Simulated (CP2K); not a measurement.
# GaP (P6_3mc) in CP2K: reference runs

Aim: a first look at GaP with PBEsol, on the cell as given.

Everything below comes from runs of CP2K 2026.2. Logs are shortened: lines on timing, memory, paths and dates and some standing lists are left out, and cuts for length are marked.

## 1. The crystal as given

Symmetry: P6_3mc, No. 186, hexagonal system. The conventional cell has a = 3.842 Å, b = 3.842 Å, c = 6.333 Å, α = 90.00°, β = 90.00°, γ = 120.00°. Ga (site symmetry 3m) is surrounded by 4 P at 2.36 to 2.37 Å. P (site symmetry 3m) is surrounded by 4 Ga at 2.36 to 2.37 Å.

Measurements of this composition are mostly on another form, of space group No. 216.

## 2. Single point, PBEsol

The input, gap_scf.inp:

```
&GLOBAL
  PROJECT gap_scf
  RUN_TYPE ENERGY_FORCE
  PRINT_LEVEL LOW
&END GLOBAL
&FORCE_EVAL
  METHOD QS
  STRESS_TENSOR ANALYTICAL
  &DFT
    BASIS_SET_FILE_NAME BASIS_MOLOPT_UZH
    POTENTIAL_FILE_NAME POTENTIAL_UZH
    &MGRID
      CUTOFF 450
      REL_CUTOFF 60
      NGRIDS 4
    &END MGRID
    &QS
      METHOD GPW
      EPS_DEFAULT 1.0E-10
    &END QS
    &KPOINTS
      SCHEME MONKHORST-PACK 8 8 4
      GAMMA_CENTERED T
      SYMMETRY T
      SYMMETRY_BACKEND SPGLIB
    &END KPOINTS
    &SCF
      SCF_GUESS ATOMIC
      EPS_SCF 1.0E-6
      MAX_SCF 100
      ADDED_MOS 14
      CHOLESKY OFF
      EPS_EIGVAL 1.0E-7
      &DIAGONALIZATION ON
        ALGORITHM STANDARD
      &END DIAGONALIZATION
      &MIXING ON
        METHOD BROYDEN_MIXING
        ALPHA 0.4
        BETA 1.5
        NBUFFER 8
      &END MIXING
      &SMEAR ON
        METHOD FERMI_DIRAC
        ELECTRONIC_TEMPERATURE [K] 580.226
      &END SMEAR
    &END SCF
    &XC
      &XC_FUNCTIONAL
        &GGA_X_PBE_SOL
        &END GGA_X_PBE_SOL
        &GGA_C_PBE_SOL
        &END GGA_C_PBE_SOL
      &END XC_FUNCTIONAL
    &END XC
    &PRINT
      &KPOINTS ON
      &END KPOINTS
      &MULLIKEN ON
      &END MULLIKEN
      &MO ON
        ENERGIES T
        OCCUPATION_NUMBERS T
        &EACH
          QS_SCF 0
        &END EACH
        ADD_LAST NUMERIC
      &END MO
      &LOWDIN ON
      &END LOWDIN
      &HIRSHFELD ON
        SHAPE_FUNCTION DENSITY
      &END HIRSHFELD
      &E_DENSITY_CUBE ON
        STRIDE 1
      &END E_DENSITY_CUBE
      &V_HARTREE_CUBE ON
        STRIDE 1
      &END V_HARTREE_CUBE
      &ELF_CUBE ON
        STRIDE 1
      &END ELF_CUBE
    &END PRINT
  &END DFT
  &SUBSYS
    &CELL
      A 3.8417188846 0.0000000000 0.0000000000
      B -1.9208594423 3.3270261483 0.0000000000
      C 0.0000000000 0.0000000000 6.3329327300
      PERIODIC XYZ
    &END CELL
    &COORD
      SCALED
      Ga  0.3333333333 0.6666666667 0.0000544900
      Ga  0.6666666667 0.3333333333 0.5000544900
      P   0.3333333333 0.6666666667 0.3739455100
      P   0.6666666667 0.3333333333 0.8739455100
    &END COORD
    &KIND Ga
      BASIS_SET TZVP-MOLOPT-PBE-GTH-q13
      POTENTIAL GTH-PBE-q13
    &END KIND
    &KIND P
      BASIS_SET TZVP-MOLOPT-PBE-GTH-q5
      POTENTIAL GTH-PBE-q5
    &END KIND
    &PRINT
      &ATOMIC_COORDINATES ON
      &END ATOMIC_COORDINATES
      &CELL ON
      &END CELL
      &SYMMETRY ON
      &END SYMMETRY
    &END PRINT
  &END SUBSYS
  &PRINT
    &FORCES ON
    &END FORCES
    &STRESS_TENSOR ON
    &END STRESS_TENSOR
  &END PRINT
&END FORCE_EVAL
```

Potentials or basis: POTENTIAL_UZH Ga GTH-PBE-q13, P GTH-PBE-q5; TZVP-MOLOPT-PBE-GTH basis.

The run is started by

```
OMP_NUM_THREADS=1 mpirun -n 4 cp2k.psmp -i gap_scf.inp -o gap_scf.out
```

gap_scf.out:

```text

 CP2K| version string:                                       CP2K version 2026.2
 CP2K| Input file name                                               gap_scf.inp

 GLOBAL| Force Environment number                                              1
 GLOBAL| Basis set file name                                    BASIS_MOLOPT_UZH
 GLOBAL| Potential file name                                       POTENTIAL_UZH
 GLOBAL| MM Potential file name                                     MM_POTENTIAL
 GLOBAL| Coordinate file name                                      __STD_INPUT__
 GLOBAL| Method name                                                        CP2K
 GLOBAL| Project name                                                    gap_scf
 GLOBAL| Run type                                                   ENERGY_FORCE
 GLOBAL| FFT library                                                       FFTW3
 GLOBAL| Diagonalization library                                       ScaLAPACK
 GLOBAL| Cholesky decomposition library                                ScaLAPACK
 GLOBAL| DGEMM library                                                      BLAS
 GLOBAL| Direct generalized diagonalization requested                          F
 GLOBAL| Matrix multiplication library                                 ScaLAPACK
 GLOBAL| Global print level                                                  LOW
 GLOBAL| Total number of message passing processes                             4
 GLOBAL| Number of threads for this process                                    1
 GLOBAL| CPU model name                                                  UNKNOWN

 CELL| Volume [angstrom^3]:                                            80.944375
 CELL| Vector a [angstrom]:       3.842     0.000     0.000   |a| =     3.841719
 CELL| Vector b [angstrom]:      -1.921     3.327     0.000   |b| =     3.841719
 CELL| Vector c [angstrom]:       0.000     0.000     6.333   |c| =     6.332933
 CELL| Angle (b,c), alpha [degree]:                                    90.000000
 CELL| Angle (a,c), beta  [degree]:                                    90.000000
 CELL| Angle (a,b), gamma [degree]:                                   120.000000
 CELL| Numerically orthorhombic:                                              NO
 CELL| Periodicity                                                           XYZ

 CELL_REF| Volume [angstrom^3]:                                        80.944375
 CELL_REF| Vector a [angstrom     3.842     0.000     0.000   |a| =     3.841719
 CELL_REF| Vector b [angstrom    -1.921     3.327     0.000   |b| =     3.841719
 CELL_REF| Vector c [angstrom     0.000     0.000     6.333   |c| =     6.332933
 CELL_REF| Angle (b,c), alpha [degree]:                                90.000000
 CELL_REF| Angle (a,c), beta  [degree]:                                90.000000
 CELL_REF| Angle (a,b), gamma [degree]:                               120.000000
 CELL_REF| Numerically orthorhombic:                                          NO
 CELL_REF| Periodicity                                                       XYZ
[... 9 lines left out ...]
 TOTAL NUMBERS AND MAXIMUM NUMBERS

  Total number of            - Atomic kinds:                                   2
                             - Atoms:                                          4
                             - Shell sets:                                     4
[... 141 lines left out ...]
 MO|      1              -0.366584              -9.975263               2.000000
 MO|      2              -0.366261              -9.966461               2.000000
 MO|      3              -0.361769              -9.844247               2.000000
 MO|      4              -0.361308              -9.831678               2.000000
 MO|      5              -0.360941              -9.821713               2.000000
 MO|      6              -0.360821              -9.818427               2.000000
[... 530 lines left out ...]
 MO|     31               0.642324              17.478523               0.000000
 MO|     32               0.666675              18.141154               0.000000
 MO| Sum:                                                              36.000000
 MO| E(Fermi):            0.196472 a.u.          5.346273 eV
 MO| Band gap:            0.179375 a.u.          4.881054 eV

 [... the levels of further k-points ...]

 The electron density is written in Cube    file format to the file:

 gap_scf-ELECTRON_DENSITY-1_0.cube

 !-----------------------------------------------------------------------------!
                     Mulliken Population Analysis

 #  Atom  Element  Kind  Atomic population                           Net charge
       1     Ga       1         12.695753                              0.304247
       2     Ga       1         12.695470                              0.304530
       3     P        2          5.304318                             -0.304318
       4     P        2          5.304459                             -0.304459
 # Total charge                             36.000000                  0.000000

 !-----------------------------------------------------------------------------!

 !-----------------------------------------------------------------------------!
                           Hirshfeld Charges

  #Atom  Element  Kind  Ref Charge     Population                    Net charge
      1       Ga     1      13.000         12.857                         0.143
      2       Ga     1      13.000         12.857                         0.143
      3       P      2       5.000          5.143                        -0.143
      4       P      2       5.000          5.143                        -0.143

  Total Charge                                                           -0.000
 !-----------------------------------------------------------------------------!

 LOWDIN POPULATION ANALYSIS

 #  Atom  Element  Kind  Atomic population                           Net charge
       1     Ga       1         13.856847                             -0.856847
       2     Ga       1         13.850898                             -0.850898
       3     P        2          4.146623                              0.853377
       4     P        2          4.145632                              0.854368
 # Total charge                             36.000000                 -0.000000

               ----- ELF is computed on the real space grid -----

 ELF is written in Cube    file format to the file:

 gap_scf-ELF_S1-1_0.cube

 ENERGY| Total FORCE_EVAL ( QS ) energy [hartree]           -162.078106923573273

 FORCES| Atomic forces [hartree/bohr]
 FORCES|   Atom     x               y               z               |f|
 FORCES|      1 -2.80242855E-06  1.61188095E-06  1.20941672E-03   1.20942104E-03
 FORCES|      2  2.82362254E-06 -1.63151580E-06 -3.64549809E-03   3.64549954E-03
 FORCES|      3 -4.85630431E-06  2.76450874E-06 -4.95299573E-05   4.98441859E-05
 FORCES|      4  4.86192161E-06 -2.76038817E-06 -3.68799350E-05   3.73013087E-05
 FORCES| Sum     2.68112838E-08 -1.55142831E-08 -2.52249126E-03
 FORCES| Total atomic force                                       2.52249126E-03

 STRESS| Analytical stress tensor [bar]
 STRESS|                        x                   y                   z
 STRESS|      x        2.40550471092E+03   4.56902161144E+01  -8.85001018949E-03
 STRESS|      y        4.56902161144E+01   2.45868169977E+03   6.09855996469E-03
 STRESS|      z       -8.85001018949E-03   6.09855996469E-03   5.88593711173E+03
 STRESS| 1/3 Trace                                             3.58337450747E+03
 STRESS| Determinant                                           3.47993248391E+10

 STRESS| Eigenvectors and eigenvalues of the analytical stress tensor [bar]
 STRESS|                        1                   2                   3
 STRESS| Eigenvalues   2.37922975968E+03   2.48495665098E+03   5.88593711177E+03
 STRESS|      x           0.866881074796      0.498514996920     -0.000002519872
 STRESS|      y          -0.498514996917      0.866881074800      0.000001745836
 STRESS|      z           0.000003054754     -0.000000257239      0.999999999995
```

It took 26 s on 4 MPI ranks of Arm Neoverse V1, shared host.

What came out:

* Free energy: -4410.3696 eV
* Pressure: 0.4 GPa
* Mulliken charges: Ga +0.30; P -0.30 e
* Hirshfeld charges: Ga +0.14; P -0.14 e

Stress tensor (GPa, compression positive):
```
0.24 0.00 0.00
0.00 0.25 0.00
0.00 0.00 0.59
```

Caveat: Mulliken charges move with the basis; the potentials were made for another functional, which shifts forces and pressure; the basis of atomic orbitals isn't converged, which shifts pressures, moduli and gaps.
